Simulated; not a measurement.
**Molecular dynamics of MgTl**

The input (input.yaml):

```yaml
crystal:
  lattice:
    - [7.256, 0.0, 0.0]
    - [0.0, 7.256, 0.0]
    - [0.0, 0.0, 7.256]
  atoms:
    - { symbol: Mg, position: [0.0, 0.0, 0.0] }
    - { symbol: Tl, position: [0.25, 0.25, 0.25] }
    - { symbol: Mg, position: [0.0, 0.0, 0.5] }
    - { symbol: Tl, position: [0.25, 0.25, 0.75] }
    - { symbol: Mg, position: [0.0, 0.5, 0.0] }
    - { symbol: Tl, position: [0.25, 0.75, 0.25] }
    - { symbol: Mg, position: [0.0, 0.5, 0.5] }
    - { symbol: Tl, position: [0.25, 0.75, 0.75] }
    - { symbol: Mg, position: [0.5, 0.0, 0.0] }
    - { symbol: Tl, position: [0.75, 0.25, 0.25] }
    - { symbol: Mg, position: [0.5, 0.0, 0.5] }
    - { symbol: Tl, position: [0.75, 0.25, 0.75] }
    - { symbol: Mg, position: [0.5, 0.5, 0.0] }
    - { symbol: Tl, position: [0.75, 0.75, 0.25] }
    - { symbol: Mg, position: [0.5, 0.5, 0.5] }
    - { symbol: Tl, position: [0.75, 0.75, 0.75] }
basis:
  ecutwfc: 420.0
kpoints:
  mp_grid: { grid: [3, 3, 3] }
hamiltonian:
  xc: pbe
scf:
  occupations: { method: fermi_dirac, width: 0.11 }
  lower_state_search: "off"
md:
  timestep: 2
  n_steps: 250
  ensemble: nvt_langevin
  temperature: 1300.0
  initial_velocities: maxwell_boltzmann
  seed: 911638
  friction: 0.02
```

Launched with:

```bash
$ dft run input.yaml --threads 4 --pin off --max-ram 10240MiB --backend cpu --events-out ev --progress --plain --runs-dir out
```

It starts from a structure without forces on its atoms.

Output, in part (step lines):

```
md step     0: t =     0.00 fs  T =  1218.8 K  F+E_penalty+E_count = -106944.30859819 eV  E_kin = 2.520570 eV  (7 SCF iters)
md step     1: t =     2.00 fs  T =  1194.2 K  F+E_penalty+E_count = -106944.30398545 eV  E_kin = 2.469695 eV  (6 SCF iters)
md step     2: t =     4.00 fs  T =  1213.1 K  F+E_penalty+E_count = -106944.29052897 eV  E_kin = 2.508948 eV  (6 SCF iters)
md step     3: t =     6.00 fs  T =   941.1 K  F+E_penalty+E_count = -106944.26934987 eV  E_kin = 1.946371 eV  (6 SCF iters)
md step     4: t =     8.00 fs  T =   911.0 K  F+E_penalty+E_count = -106944.24359654 eV  E_kin = 1.884108 eV  (6 SCF iters)
md step     5: t =    10.00 fs  T =   976.1 K  F+E_penalty+E_count = -106944.21088079 eV  E_kin = 2.018640 eV  (5 SCF iters)
md step     6: t =    12.00 fs  T =  1054.6 K  F+E_penalty+E_count = -106944.16893689 eV  E_kin = 2.181132 eV  (5 SCF iters)
md step     7: t =    14.00 fs  T =   979.0 K  F+E_penalty+E_count = -106944.12230986 eV  E_kin = 2.024690 eV  (5 SCF iters)
[... lines left out ...]
md step   249: t =   498.00 fs  T =  1469.3 K  F+E_penalty+E_count = -106941.40249189 eV  E_kin = 3.038823 eV  (5 SCF iters)
md step   250: t =   500.00 fs  T =  1547.6 K  F+E_penalty+E_count = -106941.34450094 eV  E_kin = 3.200729 eV  (7 SCF iters)
```

The steps, from the saved trajectory:

| time (fs) | T (K) | potential energy less start (eV) |
| --- | --- | --- |
| 0 | 1219 | 0.000 |
| 16 | 1038 | 0.237 |
| 32 | 1137 | 0.747 |
| 48 | 693 | 1.554 |
| 64 | 700 | 1.862 |
| 80 | 1292 | 1.720 |
| 96 | 1318 | 1.532 |
| 112 | 1366 | 1.851 |
| 128 | 1570 | 1.922 |
| 144 | 1605 | 1.962 |
| 160 | 1448 | 2.630 |
| 176 | 1182 | 2.729 |
| 192 | 1693 | 2.160 |
| 208 | 2105 | 2.033 |
| 224 | 1564 | 2.009 |
| 240 | 1432 | 2.067 |
| 256 | 1403 | 2.321 |
| 272 | 1586 | 2.263 |
| 288 | 1618 | 1.989 |
| 304 | 1202 | 1.809 |
| 320 | 1506 | 1.694 |
| 336 | 1398 | 2.048 |
| 352 | 1178 | 2.284 |
| 368 | 1149 | 2.031 |
| 384 | 1239 | 2.056 |
| 400 | 987 | 2.299 |
| 416 | 1104 | 2.209 |
| 432 | 1065 | 2.200 |
| 448 | 1224 | 2.281 |
| 464 | 1417 | 1.967 |
| 480 | 1333 | 2.190 |
| 496 | 1566 | 2.832 |

The run went to its last step. A run of 0.5 ps of so small a system gives no equilibrium averages. Limits of this set-up: coarse k mesh.

Mean squared displacements from the first frame to the last, about the centre of mass: Mg 0.19 Å², Tl 0.12 Å².

Last frame:

```xyz
16
Lattice="7.2560 0.0000 0.0000 0.0000 7.2560 0.0000 0.0000 0.0000 7.2560" Properties=species:S:1:pos:R:3
Mg -0.139 0.393 -0.003
Tl 1.633 2.284 1.617
Mg -0.199 -0.190 3.283
Tl 1.516 1.928 5.350
Mg -0.257 3.804 -0.273
Tl 1.566 5.603 1.654
Mg 0.216 3.791 3.526
Tl 1.882 5.794 5.650
Mg 3.311 0.471 -0.856
Tl 5.524 1.822 1.500
Mg 3.627 0.103 3.546
Tl 5.351 2.019 5.179
Mg 3.208 3.583 -0.402
Tl 4.833 5.447 1.871
Mg 3.046 3.670 3.785
Tl 5.197 5.109 5.337
```

Run time: 23 min on 4 threads of Intel(R) Xeon(R) 6975P-C (Granite Rapids) (shared host), peak memory 1.7 GiB.
